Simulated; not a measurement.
# CO on a Si(110) slab cut from the Fd-3m phase: tilt and azimuth of an adsorbed molecule, part 2 of 2

A grid of calculations on CO on a Si(110) slab cut from the Fd-3m phase (12 atoms of substrate and one adsorbate in a 2 × 1 cell), to see where the energy is lowest and how it rises around there.

DFT PBE, scalar-relativistic, plane waves, PAW. The steps go on from the part before.

## Step 9: Point (60°, 270°)

File input.yaml:

```yaml
crystal:
  lattice:
    - [7.7350711403, 0.0, 0.0]
    - [0.0, 5.4695212563, 0.0]
    - [0.0, 0.0, 21.7238421161]
  atoms:
    - { symbol: Si, position: [0.25, 0.0, 0.1841294914] }
    - { symbol: Si, position: [0.75, 0.0, 0.1841294914] }
    - { symbol: Si, position: [0.0, 0.25, 0.1841294914] }
    - { symbol: Si, position: [0.5, 0.25, 0.1841294914] }
    - { symbol: Si, position: [0.0, 0.5024402206, 0.2710384099] }
    - { symbol: Si, position: [0.5, 0.5024402206, 0.2710384099] }
    - { symbol: Si, position: [0.25, 0.7475597794, 0.2710384099] }
    - { symbol: Si, position: [0.75, 0.7475597794, 0.2710384099] }
    - { symbol: Si, position: [0.25, 0.0098635024, 0.3555467801] }
    - { symbol: Si, position: [0.75, 0.0098635024, 0.3555467801] }
    - { symbol: Si, position: [0.0, 0.2401364976, 0.3555467801] }
    - { symbol: Si, position: [0.5, 0.2401364976, 0.3555467801] }
    - { symbol: C, position: [0.0, 0.0098635024, 0.4222937207] }
    - { symbol: O, position: [0.1060421878, -0.0961786854, 0.448992497] }
basis:
  ecutwfc: 420
kpoints:
  mp_grid: { grid: [4, 5, 1] }
hamiltonian:
  xc: pbe
  pseudopotentials: { kind: paw, paw: { folder: soft_1 } }
scf:
  occupations: { method: gaussian, width: 0.05 }
output:
  forces: true
  eigenvalues: true
efield:
  axis: 3
  dipole_correction: true
  ramp_width: 0.04
```

Command:

```
dft run input.yaml --threads 1 --pin off --max-ram 3072MiB --backend cpu --events-out ev --progress --plain --runs-dir out
```

The program printed, cut to the lines that bear on the results:

```text
Warning: RAYON_NUM_THREADS=1 ignored (pool sized by the plan → 1); use --threads N
[...]
Pseudopotentials: kind: paw
Pseudopotential: Si, paw, valence charge 4, recommended cutoff 420 eV (normal), <dir>
Pseudopotential: C, paw, valence charge 4, recommended cutoff 420 eV (normal), <dir>
Pseudopotential: O, paw, valence charge 6, recommended cutoff 420 eV (normal), <dir>
Functional definition: PBE
[...]
Crystal: 14 atoms, lattice volume = 919.074 Å³
Basis set: ecut = 420 eV, 17947 PW (Γ), exchange–correlation on 108×80×300 points (8 copies of the dense FFT grid, shifted against one another)
Bands: 43, of which v1, the nominal top of the filled ones, is band 29 counted from 1 (28 counted from 0)
Symmetry: 1 space group operations
Space group: P1 (ITA 1), of the structure as read, at distance tolerance 9.7e-5 Å
k-points: 11 of 20 (time reversal used)
[...]
SCF converged after 12 iterations
Free energy (F): -8436.990034 eV
[...]
E sigma→0 (E₀):  -8436.982160 eV
Entropy (-TS):   -0.015749 eV (-1.125 meV/atom)
Fermi energy:    -1.691967 eV
Dipole field:    D = -0.000837 V/Å  (p = -0.004252 e·Å, saw-weighted, corrected)
Work function:   Φ+ = 4.8003 eV   Φ− = 4.7821 eV
Levels:          The Fermi level and band energies are counted from a zero that moves with the ramp; work functions are not
[...]
--- Forces (eV/Å), atoms counted from 1 ---
  atom   1  Si     0.03669577     0.51475540     0.08846918
  atom   2  Si    -0.09220836     0.75313767     0.16549783
  atom   3  Si     0.04219070    -0.68800495     0.25774434
  atom   4  Si     0.04509961    -0.63620540    -0.11602726
  atom   5  Si     0.21944772     0.54598862    -0.53041482
  atom   6  Si     0.03093703    -0.03914989    -0.01113807
  atom   7  Si    -0.04293512    -0.20935217    -0.07412144
  atom   8  Si    -0.10296713    -0.21190977    -0.20749802
[...]
--- Band table (eV; the first three rows and the last of 11) ---
[...]
```

It took 21 s on 1 thread of AMD EPYC 9R45 (Zen 5), shared host; peak memory 0.94 GiB.

Read from this run: work function 4.80 eV (top face), 4.78 eV (bottom face).

## Step 10: Grid point (90°, 90°)

input.yaml, as its differences from that of step 9:

```diff
@@ -19,3 +19,3 @@
     - { symbol: C, position: [0.0, 0.0098635024, 0.4222937207] }
-    - { symbol: O, position: [0.1060421878, -0.0961786854, 0.448992497] }
+    - { symbol: O, position: [-0.1224469713, 0.1323104737, 0.4222937207] }
 basis:
```

Command:

```
dft run input.yaml --threads 1 --pin off --max-ram 3072MiB --backend cpu --events-out ev --progress --plain --runs-dir out
```

The program printed, cut to the lines that bear on the results:

```text
[...]
SCF converged after 11 iterations
Free energy (F): -8432.990659 eV
[...]
E sigma→0 (E₀):  -8432.984429 eV
Entropy (-TS):   -0.012460 eV (-0.890 meV/atom)
Fermi energy:    -1.573767 eV
Dipole field:    D = 0.016452 V/Å  (p = 0.083562 e·Å, saw-weighted, corrected)
Work function:   Φ+ = 4.4647 eV   Φ− = 4.8221 eV
Levels:          The Fermi level and band energies are counted from a zero that moves with the ramp; work functions are not
[...]
--- Forces (eV/Å), atoms counted from 1 ---
  atom   1  Si    -0.03222754     0.60808095     0.07143056
  atom   2  Si    -0.05553545     0.39314679     0.06720815
  atom   3  Si     0.07778355    -0.45490741     0.22518058
  atom   4  Si     0.00363862    -0.57040420     0.06981831
  atom   5  Si     0.05551750     0.67182066    -0.59431283
  atom   6  Si     0.03129262    -0.01149004     0.03240421
  atom   7  Si    -0.23179561    -0.15921523    -0.13237163
  atom   8  Si     0.06835662    -0.40121234    -0.13918887
[...]
--- Band table (eV; the first three rows and the last of 11) ---
[...]
```

It took 16 s on 1 thread of AMD EPYC 9R45 (Zen 5), shared host; peak memory 0.94 GiB.

From the log: work function 4.46 eV (top face), 4.82 eV (bottom face); dipole along +c 0.084 e·Å per cell.

## Step 11: The map

73 points were computed, 11 more follow by symmetry. Energies in eV, from the lowest computed point:

```csv
"azimuth of the C13-O14 axis from the diagonal of the surface cell (°) ↓, tilt of the C13-O14 axis from the surface normal (°) →",0,15,30,45,60,75,90
330,0.22,0.41,0.81,1.44,2.29,3.33,4.61
300,0.22,0.30,0.57,0.99,1.44,1.88,2.79
270,0.22,0.17,0.27,0.48,0.71,0.85,1.08
240,0.22,0.08,0.06,0.15,0.36,0.66,1.06
210,0.22,0.05,0.00,0.06,0.26,0.60,1.12
180,0.22,0.11,0.12,0.24,0.45,0.70,0.99
150,0.22,0.22,0.37,0.64,0.91,1.07,1.45
120,0.22,0.35,0.67,1.18,1.79,2.48,3.61
90,0.22,0.44,0.86,1.48,2.32,3.39,4.71
60,0.22,0.49,0.86,1.29,1.71,2.26,3.93
30,0.22,0.50,0.84,1.17,1.38,1.74,3.87
0,0.22,0.48,0.88,1.39,1.98,2.72,4.17
```

On the same grid, dipole moment (e·Å):

```
azimuth of the C13-O14 axis from the diagonal of the surface cell (°) ↓, tilt of the C13-O14 axis from the surface normal (°) →      0     15     30     45     60    75    90
                                                                                                                            330  −0.14  −0.13  −0.10  −0.04   0.03  0.08  0.09
                                                                                                                            300  −0.14  −0.13  −0.10  −0.05   0.01  0.04  0.05
                                                                                                                            270  −0.14  −0.13  −0.10  −0.05   0.00  0.03  0.04
                                                                                                                            240  −0.14  −0.13  −0.10  −0.06  −0.01  0.03  0.05
                                                                                                                            210  −0.14  −0.13  −0.10  −0.06  −0.01  0.03  0.07
                                                                                                                            180  −0.14  −0.13  −0.10  −0.06  −0.01  0.03  0.05
                                                                                                                            150  −0.14  −0.13  −0.10  −0.05   0.00  0.03  0.04
                                                                                                                            120  −0.14  −0.13  −0.10  −0.04   0.01  0.05  0.06
                                                                                                                             90  −0.14  −0.13  −0.09  −0.03   0.04  0.08  0.08
                                                                                                                             60  −0.14  −0.13  −0.09  −0.04   0.01  0.04  0.05
                                                                                                                             30  −0.14  −0.13  −0.09  −0.04   0.00  0.02  0.05
                                                                                                                              0  −0.14  −0.13  −0.09  −0.03   0.02  0.05  0.06
```

The work function of the top face (eV) at each point:

```csv
"azimuth of the C13-O14 axis from the diagonal of the surface cell (°) ↓, tilt of the C13-O14 axis from the surface normal (°) →",0,15,30,45,60,75,90
330,5.33,5.29,5.14,4.90,4.62,4.44,4.43
300,5.33,5.29,5.15,4.95,4.74,4.61,4.60
270,5.33,5.28,5.16,4.99,4.80,4.68,4.63
240,5.33,5.28,5.16,5.01,4.85,4.69,4.58
210,5.33,5.28,5.16,5.01,4.84,4.67,4.54
180,5.33,5.28,5.16,5.01,4.83,4.68,4.60
150,5.33,5.28,5.16,4.98,4.78,4.67,4.65
120,5.33,5.29,5.15,4.93,4.70,4.55,4.52
90,5.33,5.29,5.14,4.90,4.63,4.44,4.46
60,5.33,5.29,5.15,4.96,4.80,4.70,4.64
30,5.33,5.29,5.15,4.99,4.86,4.78,4.70
0,5.33,5.29,5.14,4.94,4.74,4.60,4.57
```

## Step 12: Results

The summary covers parts 1 to 2.

```
                          quantity                                                                value
                      lowest point                                                          (30°, 210°)
            highest computed point                                 (90°, 90°), 4.71 eV above the lowest
               dipole moment (e·Å)  −0.14 at (0°, 0°) to 0.09 at (90°, 330°); −0.10 at the lowest point
work function of the top face (eV)    4.43 at (90°, 330°) to 5.33 at (0°, 0°); 5.16 at the lowest point
               time for all points                                      23 min on 1 thread, shared host
```

What this shows: The lowest computed point is at (30°, 210°). No other kind of well shows on this grid. The highest computed point, (90°, 90°), lies 4.71 eV above the lowest. Round the minimum the two coordinates are nearly uncoupled. Spin polarisation is off in the runs that give these values; a magnetic solution could lie lower.
